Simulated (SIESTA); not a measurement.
**Ge2W under changes of volume**

One of the cells (15.350 Å³/atom); the others are scaled copies at fixed shape and fractional positions:

```
W Ge
1.0
    -1.67099    1.67099    4.12313
     1.67099   -1.67099    4.12313
     1.67099    1.67099   -4.12313
W Ge
1 2
Direct
  0.00000 0.00000 0.00000
  0.66670 0.66670 0.00000
  0.33330 0.33330 0.00000
```

```yaml
Program: SIESTA 5.4.2
Functional: PBE
Potentials_or_basis: PseudoDojo 0.4 standard (PBE files)
Basis: DZP (energy shift 0.002 Ry)
Grid_cutoff: 800 Ry
Energy_shift: 0.002 Ry
k_mesh: 11 × 11 × 11
Occupations: fermi-dirac, width 0.05 eV
Spin: no spin polarisation
```

| volume (Å³/atom) | energy over the lowest point (meV/atom) | pressure (GPa) | largest force (eV/Å) |
| --- | --- | --- | --- |
| 14.146 | 100.71 | 23.8 | 0.447 |
| 14.447 | ? | ? | ? |
| 14.748 | 35.18 | 12.4 | 0.509 |
| 15.350 | 4.21 | 4.4 | 0.595 |
| 15.651 | 0.00 | 0.3 | 0.616 |
| 15.952 | 2.32 | -2.6 | 0.640 |

Problem. What does the run at 14.447 Å³/atom give?

Solution. Energy over the lowest point 62.89 meV/atom; pressure 17.6 GPa; largest force 0.482 eV/Å.

Worked out: A Birch-Murnaghan fit of order 3 (a polynomial in V^(-2/3)) to the other rows has its minimum at 15.69 Å³/atom with B0 = V·E''(V) = 182 GPa and B' = 3.5 at fixed shape and positions, which overstates the stiffness. It gives 63.22 meV/atom at 14.447 Å³/atom, against the run's 62.89, and -dE/dV = 17.4 GPa, against 17.6.

Energies are extrapolated to zero smearing.

Caveats: semicore shells carry a single zeta, which can move pressures by several GPa and volumes by a few percent; the cell's inner coordinates are idealised or old, which leaves forces on the atoms; the basis of atomic orbitals isn't converged, which shifts pressures, moduli and gaps.

Timing: 6 timed runs behind this (PBE single point; inputs of 3 atoms) took 3.8 to 4.8 min of wall time each (median 4.5 min), on one thread of Arm Neoverse V1. Launch command of the longest: `siesta Ge2W.fdf > Ge2W.out 2>&1`. The hosts were shared with other jobs, which can slow a run.
